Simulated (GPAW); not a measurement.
# ZrB (Fm-3m) in GPAW: convergence with smearing function

Aim: find how far smearing function must go before the results for ZrB settle, at RPBE. This setting moves, with any that are tied to it; all else stays.

All numbers are computed with GPAW 26.7.0; they aren't measurements. Logs are shortened: lines on timing, memory, paths and dates and some standing lists are left out, and cuts for length are marked. The log counts tension as positive stress, the text compression.

## (1) The crystal as given

It takes space group Fm-3m (No. 225, cubic). The conventional cell has a = 4.650 Å, b = 4.650 Å, c = 4.650 Å, α = 90.00°, β = 90.00°, γ = 90.00°. Zr (site symmetry m-3m) is surrounded by 6 B at 2.33 Å. B (site symmetry m-3m) has 6 Zr at 2.33 Å as nearest neighbours.

## (2) With smearing function fermi-dirac

Input file run.py:

```python
from ase.dft.bandgap import bandgap
from ase.io import read, write
from ase.units import GPa
from gpaw import GPAW, PW

atoms = read('ZrB.xyz')

calc = GPAW(mode=PW(800),
            xc='RPBE',
            kpts={'size': (10, 10, 10), 'gamma': True},
            occupations={'name': 'fermi-dirac', 'width': 0.1},
            nbands=17,
            convergence={'density': 1e-05, 'energy': 1e-05},
            maxiter=100,
            txt='gpaw.txt')
atoms.calc = calc
energy = atoms.get_potential_energy()
forces = atoms.get_forces()
stress = atoms.get_stress()
calc.write('gs.gpw')
write('result.traj', atoms)
print(f'Energy: {energy:.6f} eV')
print('Forces (eV/A):')
print(forces.round(4))
print('Stress (GPa):', (stress / GPa).round(3))
print('Fermi level:', round(calc.get_fermi_level(), 4), 'eV')
print(f'Gap: {bandgap(calc)[0]:.4f} eV, direct: {bandgap(calc, direct=True)[0]:.4f} eV')
```

Input file ZrB.xyz:

```xyz
2
Lattice="0.0000000000 2.3250000000 2.3250000000 2.3250000000 0.0000000000 2.3250000000 2.3250000000 2.3250000000 0.0000000000" Properties=species:S:1:pos:R:3 pbc="T T T"
Zr     0.0000000000      0.0000000000      0.0000000000
B      2.3250000000      2.3250000000      2.3250000000
```

Potentials or basis: the program's PAW data sets (release 1.2.1) made for this functional, pw.

Run with:

```console
> OMP_NUM_THREADS=1 python run.py
```

It took 25 s on 1 thread of Arm Neoverse V1, shared host; peak memory 0.17 GiB.

Results (log left out):

* Free energy: -13.6555 eV
* Pressure: 37.6 GPa
* Band gap on the k mesh: none (metal or under the smearing width)

## (3) With smearing function gaussian

run.py: that of step 2 with these lines changed.

```diff
@@ -10,3 +10,3 @@
             kpts={'size': (10, 10, 10), 'gamma': True},
-            occupations={'name': 'fermi-dirac', 'width': 0.1},
+            occupations={'name': 'methfessel-paxton', 'order': 0, 'width': 0.1},
             nbands=17,
```

ZrB.xyz is that of step 2.

Potentials or basis: the program's PAW data sets (release 1.2.1) made for this functional, pw.

Run with:

```console
> OMP_NUM_THREADS=1 python run.py
```

Wall time 25 s (1 thread of Arm Neoverse V1, shared host); peak memory 0.17 GiB.

It converged, with:

- Free energy: -13.6408 eV
- Pressure: 37.4 GPa
- Band gap on the k mesh: none (metal or under the smearing width)

## (4) With smearing function marzari-vanderbilt

run.py: that of step 3 with these lines changed.

```diff
@@ -10,3 +10,3 @@
             kpts={'size': (10, 10, 10), 'gamma': True},
-            occupations={'name': 'methfessel-paxton', 'order': 0, 'width': 0.1},
+            occupations={'name': 'marzari-vanderbilt', 'width': 0.1},
             nbands=17,
```

ZrB.xyz is that of step 3.

Run with:

```console
> OMP_NUM_THREADS=1 python run.py
```

Wall time 26 s (1 thread of Arm Neoverse V1, shared host); peak memory 0.17 GiB.

The run converged. Its results:

```yaml
Free_energy: -13.6383 eV
Pressure: 37.4 GPa
Band_gap_on_the_k_mesh: none (metal or under the smearing width)
```

## (5) With smearing function methfessel-paxton

run.py: that of step 4 with these lines changed.

```diff
@@ -10,3 +10,3 @@
             kpts={'size': (10, 10, 10), 'gamma': True},
-            occupations={'name': 'marzari-vanderbilt', 'width': 0.1},
+            occupations={'name': 'methfessel-paxton', 'width': 0.1, 'order': 1},
             nbands=17,
```

ZrB.xyz is that of step 4.

Run with:

```console
> OMP_NUM_THREADS=1 python run.py
```

Wall time 26 s (1 thread of Arm Neoverse V1, shared host); peak memory 0.17 GiB.

Results (log left out):

```
Free energy            : -13.6381 eV
Pressure               : 37.4 GPa
Band gap on the k mesh : none (metal or under the smearing width)
```

## (6) With smearing function tetrahedron-method

run.py: that of step 5 with these lines changed.

```diff
@@ -10,3 +10,3 @@
             kpts={'size': (10, 10, 10), 'gamma': True},
-            occupations={'name': 'methfessel-paxton', 'width': 0.1, 'order': 1},
+            occupations={'name': 'tetrahedron-method'},
             nbands=17,
```

ZrB.xyz is that of step 5.

Potentials or basis: the program's PAW data sets (release 1.2.1) made for this functional, pw.

Run with:

```console
> OMP_NUM_THREADS=1 python run.py
```

Run time: 24 s. Hardware: 1 thread of Arm Neoverse V1, shared host; peak memory 0.17 GiB.

Results (log left out):

```
Free energy            : -13.5736 eV
Pressure               : 38.0 GPa
Band gap on the k mesh : none (metal or under the smearing width)
```

## (7) With smearing function improved-tetrahedron-method

run.py: that of step 6 with these lines changed.

```diff
@@ -10,3 +10,3 @@
             kpts={'size': (10, 10, 10), 'gamma': True},
-            occupations={'name': 'tetrahedron-method'},
+            occupations={'name': 'improved-tetrahedron-method'},
             nbands=17,
```

ZrB.xyz is that of step 6.

Run with:

```console
> OMP_NUM_THREADS=1 python run.py
```

It took 24 s on 1 thread of Arm Neoverse V1, shared host; peak memory 0.17 GiB.

The run converged. Its results:

```yaml
Free_energy: -13.6388 eV
Pressure: 37.6 GPa
Band_gap_on_the_k_mesh: none (metal or under the smearing width)
```

## (8) With smearing function fixed

run.py: that of step 7 with these lines changed.

```diff
@@ -10,3 +10,3 @@
             kpts={'size': (10, 10, 10), 'gamma': True},
-            occupations={'name': 'improved-tetrahedron-method'},
+            occupations={'width': 0.0},
             nbands=17,
```

ZrB.xyz is that of step 7.

Potentials or basis: the program's PAW data sets (release 1.2.1) made for this functional, pw.

Run with:

```console
> OMP_NUM_THREADS=1 python run.py
```

gpaw.txt:

```text
__  _  _
 | _ |_)|_||  |
 |__||  | ||/\| - 26.7.0

Input parameters:
  mode=PW(ecut=800.0),
  convergence={'density': 1e-05, 'energy': 1e-05},
  kpts=MonkhorstPack(size=(10, 10, 10), gamma=True),
  maxiter=100,
  nbands=17,
  occupations=Occupations(width=0.0),
  xc=XC(name='RPBE')

Diagonalizing LCAO Hamiltonian
Converting LCAO to pw mode

               B

       Zr

Atoms  # Å, Bohr magnetons
|   | symbol |        x |        y |        z |    initial magnetic moments |
|---|--------|----------|----------|----------|-----------------------------|
| 0 |     Zr | 0.000000 | 0.000000 | 0.000000 | ( 0.0000,  0.0000,  0.0000) |
| 1 |      B | 2.325000 | 2.325000 | 2.325000 | ( 0.0000,  0.0000,  0.0000) |

Unit cell  # Å
| periodic |        x |        y |        z |  lengths |    angles |
|----------|----------|----------|----------|----------|-----------|
|      yes | 0.000000 | 2.325000 | 2.325000 | 3.288047 | 60.000000 |
|      yes | 2.325000 | 0.000000 | 2.325000 | 3.288047 | 60.000000 |
|      yes | 2.325000 | 2.325000 | 0.000000 | 3.288047 | 60.000000 |

Number of symmetries: 48
Symmetry operations  # r_c * U_cc + t_c -> r_c
|    | kind |            matrix            |
|----|------|------------------------------|
|  0 |  σ   |  1, 0, 0,  1, 0,-1,  1,-1, 0 |
|  1 |  C2  |  1, 0, 0,  1,-1, 0,  1, 0,-1 |
|  2 |  E   |  1, 0, 0,  0, 1, 0,  0, 0, 1 |
|  3 |  σ   |  1, 0, 0,  0, 0, 1,  0, 1, 0 |
|  4 |  C4  |  1, 0,-1,  1, 0, 0,  1,-1, 0 |
|  5 |  S6  |  1, 0,-1,  1,-1, 0,  1, 0, 0 |
|  6 |  σ   |  1, 0,-1,  0, 1,-1,  0, 0,-1 |
|  7 |  C3  |  1, 0,-1,  0, 0,-1,  0, 1,-1 |
|  8 |  S6  |  1,-1, 0,  1, 0, 0,  1, 0,-1 |
|  9 |  C4  |  1,-1, 0,  1, 0,-1,  1, 0, 0 |
| 10 |  C3  |  1,-1, 0,  0,-1, 1,  0,-1, 0 |
| 11 |  σ   |  1,-1, 0,  0,-1, 0,  0,-1, 1 |
| 12 |  σ   |  0, 1, 0,  1, 0, 0,  0, 0, 1 |
| 13 |  C4  |  0, 1, 0,  0, 1,-1, -1, 1, 0 |
| 14 |  C3  |  0, 1, 0,  0, 0, 1,  1, 0, 0 |
| 15 |  S6  |  0, 1, 0, -1, 1, 0,  0, 1,-1 |
| 16 |  C2  |  0, 1,-1,  1, 0,-1,  0, 0,-1 |
| 17 |  σ   |  0, 1,-1,  0, 1, 0, -1, 1, 0 |
| 18 |  S4  |  0, 1,-1,  0, 0,-1,  1, 0,-1 |
| 19 |  C4  |  0, 1,-1, -1, 1, 0,  0, 1, 0 |
| 20 |  C3  |  0, 0, 1,  1, 0, 0,  0, 1, 0 |
| 21 |  σ   |  0, 0, 1,  0, 1, 0,  1, 0, 0 |
| 22 |  S6  |  0, 0, 1,  0,-1, 1, -1, 0, 1 |
| 23 |  C4  |  0, 0, 1, -1, 0, 1,  0,-1, 1 |
| 24 |  S4  |  0, 0,-1,  1, 0,-1,  0, 1,-1 |
| 25 |  C3  |  0, 0,-1,  0, 1,-1,  1, 0,-1 |
| 26 |  C2  |  0, 0,-1,  0,-1, 0, -1, 0, 0 |
| 27 |  S6  |  0, 0,-1, -1, 0, 0,  0,-1, 0 |
| 28 |  S4  |  0,-1, 1,  1,-1, 0,  0,-1, 0 |
| 29 |  C4  |  0,-1, 1,  0, 0, 1, -1, 0, 1 |
| 30 |  C2  |  0,-1, 1,  0,-1, 0,  1,-1, 0 |
| 31 |  σ   |  0,-1, 1, -1, 0, 1,  0, 0, 1 |
| 32 |  C3  |  0,-1, 0,  1,-1, 0,  0,-1, 1 |
| 33 |  S6  |  0,-1, 0,  0, 0,-1, -1, 0, 0 |
| 34 |  S4  |  0,-1, 0,  0,-1, 1,  1,-1, 0 |
| 35 |  C2  |  0,-1, 0, -1, 0, 0,  0, 0,-1 |
| 36 |  C2  | -1, 1, 0,  0, 1, 0,  0, 1,-1 |
| 37 |  S6  | -1, 1, 0,  0, 1,-1,  0, 1, 0 |
| 38 |  S4  | -1, 1, 0, -1, 0, 1, -1, 0, 0 |
| 39 |  C3  | -1, 1, 0, -1, 0, 0, -1, 0, 1 |
| 40 |  S6  | -1, 0, 1,  0, 0, 1,  0,-1, 1 |
| 41 |  C2  | -1, 0, 1,  0,-1, 1,  0, 0, 1 |
| 42 |  C3  | -1, 0, 1, -1, 1, 0, -1, 0, 0 |
| 43 |  S4  | -1, 0, 1, -1, 0, 0, -1, 1, 0 |
| 44 |  C2  | -1, 0, 0,  0, 0,-1,  0,-1, 0 |
| 45 |  i   | -1, 0, 0,  0,-1, 0,  0, 0,-1 |
| 46 |  σ   | -1, 0, 0, -1, 1, 0, -1, 0, 1 |
| 47 |  C2  | -1, 0, 0, -1, 0, 1, -1, 1, 0 |

BZ-sampling:
  Number of BZ points: 1000
  Number of IBZ points: 47

  Monkhorst-Pack size: [10, 10, 10]
  Monkhorst-Pack shift: [0.05, 0.05, 0.05]

K-points  # in reciprocal-cell coordinates
|     |                                coordinates |     weight |
|-----|--------------------------------------------|------------|
|   0 | (  0.00000000,   0.00000000,   0.00000000) | 0.00100000 |
|   1 | (  0.10000000,   0.10000000,   0.00000000) | 0.00600000 |
|   2 | (  0.10000000,   0.10000000,   0.10000000) | 0.00800000 |
|   3 | (  0.20000000,   0.10000000,   0.10000000) | 0.01200000 |
|   4 | (  0.20000000,   0.20000000,   0.00000000) | 0.00600000 |
|   5 | (  0.20000000,   0.20000000,   0.10000000) | 0.02400000 |
|   6 | (  0.20000000,   0.20000000,   0.20000000) | 0.00800000 |
|   7 | (  0.30000000,   0.20000000,   0.10000000) | 0.02400000 |
|   8 | (  0.30000000,   0.20000000,   0.20000000) | 0.02400000 |
|   9 | (  0.30000000,   0.30000000,   0.00000000) | 0.00600000 |
| ... |                                            |            |
|  46 | (  0.50000000,   0.50000000,   0.50000000) | 0.00400000 |

Plane wave coefficients: 1308
Cutoff: 800.0 eV

Spin-components: 1 (collinear spins)
Bands:           17
Projectors:      11
Spin-degeneracy: 2
Datatype:        complex128

Parallelization:
  kpt:    1
  domain: 1
  band:   1

Density:
  Valence electrons: 15.0
  Components: 1
  Grid points: [24 24 24]
  Charge: 0.0  # |e|

Potential:
  Grid points: [24 24 24]

species:
  Zr:
    name:    Zirconium
    Z:       40.0
    valence: 12
    core:    28
    charge:  0.0  # [|e|]
    compensation charges:
      type: gauss
      rc: 0.40  # [Å]
      lmax: 2
    cutoffs:
      filter: 2.39  # [Å]
      core: 1.59  # [Å]
    projectors
    | kind |    occ | energy [eV] | rcut [Å] |
    |------|--------|-------------|----------|
    |   4s |  2.000 |     -54.482 |    1.323 |
    |   5s |  2.000 |      -4.384 |    1.323 |
    |   4p |  6.000 |     -32.476 |    1.334 |
    |   5p |  0.000 |      -1.468 |    1.334 |
    |   4d |  2.000 |      -3.570 |    1.244 |
    |    d |        |      23.642 |    1.244 |

    Using partial waves for Zr as LCAO basis

  B:
    name:    Boron
    Z:       5.0
    valence: 3
    core:    2
    charge:  0.0  # [|e|]
    compensation charges:
      type: gauss
      rc: 0.20  # [Å]
      lmax: 2
    cutoffs:
      filter: 1.14  # [Å]
      core: 1.38  # [Å]
    projectors
    | kind |    occ | energy [eV] | rcut [Å] |
    |------|--------|-------------|----------|
    |   2s |  2.000 |      -9.489 |    0.635 |
    |   2p |  1.000 |      -3.587 |    0.635 |
    |    s |        |      17.723 |    0.635 |
    |    p |        |      23.625 |    0.635 |
    |    d |        |       0.000 |    0.635 |

    Using partial waves for B as LCAO basis

Reference energy: -98571.776499  # eV

eigensolver:
  PPCG
  Converge bands: occupied
  niter=2

density mixing:
  MSR1-Mixer
  Pratt-step length: 0.05
  Maximum mixing coefficient: 0.75
  Old densities: 10
  SVD Regularization: 0.005
  Good broyden scale: 1.0
  Trust region scale: 1.0
  Backstep threshold: 4.0
  History deletion threshold: 6.0
  Fourier metric: weight=20.0, sigma=0.015

occupation numbers:
  # Zero width

poisson solver:
  ecut: 6400.0  # eV

xc functional:
  name: RPBE with 2 nearest neighbor stencil

convergence criteria:
- Maximum integral of absolute [dens]ity change: 1e-05 electrons / valence electron
- Maximum [total energy] change in last 3 cyles: 1e-05 eV / valence electron
- Maximum integral of absolute [eigenst]ate change: 4e-08 eV^2 / valence electron
maximum number of iterations: 100

SCF iterations
|iter     | |      energy | eigst |  dens |
|---------|-|-------------|-------|-------|
|iter:   1| |  -14.434216 | +0.21 |       |
|iter:   2| |  -14.231518 | -1.70 | -0.98 |
|iter:   3| |  -13.623974 | -1.17 | -1.04 |
|iter:   4| |  -13.633232 | -3.31 | -1.88 |
|iter:   5| |  -13.637443 | -3.48 | -2.16 |
|iter:   6| |  -13.637437 | -5.59 | -3.43 |
|iter:   7| |  -13.637437c| -7.07 | -4.12 |
|iter:   8| |  -13.637437c| -7.62c| -4.59 |
|iter:   9| |  -13.637437c| -9.33c| -5.76c|

Converged in 9 steps
Energy contributions relative to reference atoms: (reference = -98571.776499)

Energy contributions:
  Kinetic:          28.484348
  Coulomb:         -25.246190
  Zero:              0.380321
  External:          0.000000
  Xc:              -17.255915
  Entropy:           0.000000
  Spinorbit:         0.000000
  ----------------------------
  Free energy:     -13.637437
  Extrapolated:    -13.637437

dipole moment: (-16.920294, -16.920294, -16.920294)  # |e|*Ang

Fermi level: 10.184
Eigenvalues  # (at kpt = [0.000, 0.000, 0.000])
| band index |      eig [eV] | occ [0-2] |
|------------|---------------|-----------|
|          0 |       -36.623 |     2.000 |
|          1 |       -14.381 |     2.000 |
|          2 |       -14.381 |     2.000 |
|          3 |       -14.381 |     2.000 |
|          4 |         1.802 |     2.000 |
|          5 |        12.103 |     0.000 |
|          6 |        12.103 |     0.000 |
|          7 |        12.103 |     0.000 |
|          8 |        13.874 |     0.000 |
|          9 |        13.874 |     0.000 |
|         10 |        13.991 |     0.000 |
|         11 |        13.991 |     0.000 |
|         12 |        13.991 |     0.000 |
|        ... |               |           |
|         16 |        33.837 |     0.000 |

No gap
No difference between direct/indirect transitions

Forces  # eV/Ang
|       x |        y |       z |
|---------|----------|---------|
| 0.00000 | -0.00000 | 0.00000 |  # Zr   0
| 0.00000 |  0.00000 | 0.00000 |  # B    1

Stress tensor  # eV/Ang^3
|         x |         y |         z |
|-----------|-----------|-----------|
| -0.232625 |  0.000000 |  0.000000 |
|  0.000000 | -0.232625 | -0.000000 |
|  0.000000 | -0.000000 | -0.232625 |

# Writing to gs.gpw (mode='')
```

It took 27 s on 1 thread of Arm Neoverse V1, shared host; peak memory 0.17 GiB.

Results:

```yaml
Free_energy: -13.6374 eV
Pressure: 37.3 GPa
Band_gap_on_the_k_mesh: none (metal or under the smearing width)
```

## (9) Result

```tsv
smearing function	energy less the tightest run, at zero smearing (meV/atom)	pressure (GPa)	SCF cycles	CPU time (s)	peak memory (GiB)
fermi-dirac	-0.22	37.59	9	25	0.17
gaussian	-0.34	37.40	9	25	0.17
marzari-vanderbilt	-0.41	37.35	9	26	0.17
methfessel-paxton	-0.18	37.35	9	26	0.17
tetrahedron-method	31.93	37.96	8	24	0.17
improved-tetrahedron-method	-0.66	37.56	8	24	0.17
fixed	0.00	37.27	9	27	0.17
```

Against the tightest run, the energy stays within 1 meV/atom from improved-tetrahedron-method on. Not settled before the last step: the pressure (to 0.1 GPa). Narrower smearing needs a denser k mesh, so at a fixed mesh the narrowest width isn't the most accurate. The tightest run that finished is the yardstick and may itself not be fully converged.

Caveats: the pressure on the cell as given is tens of GPa.
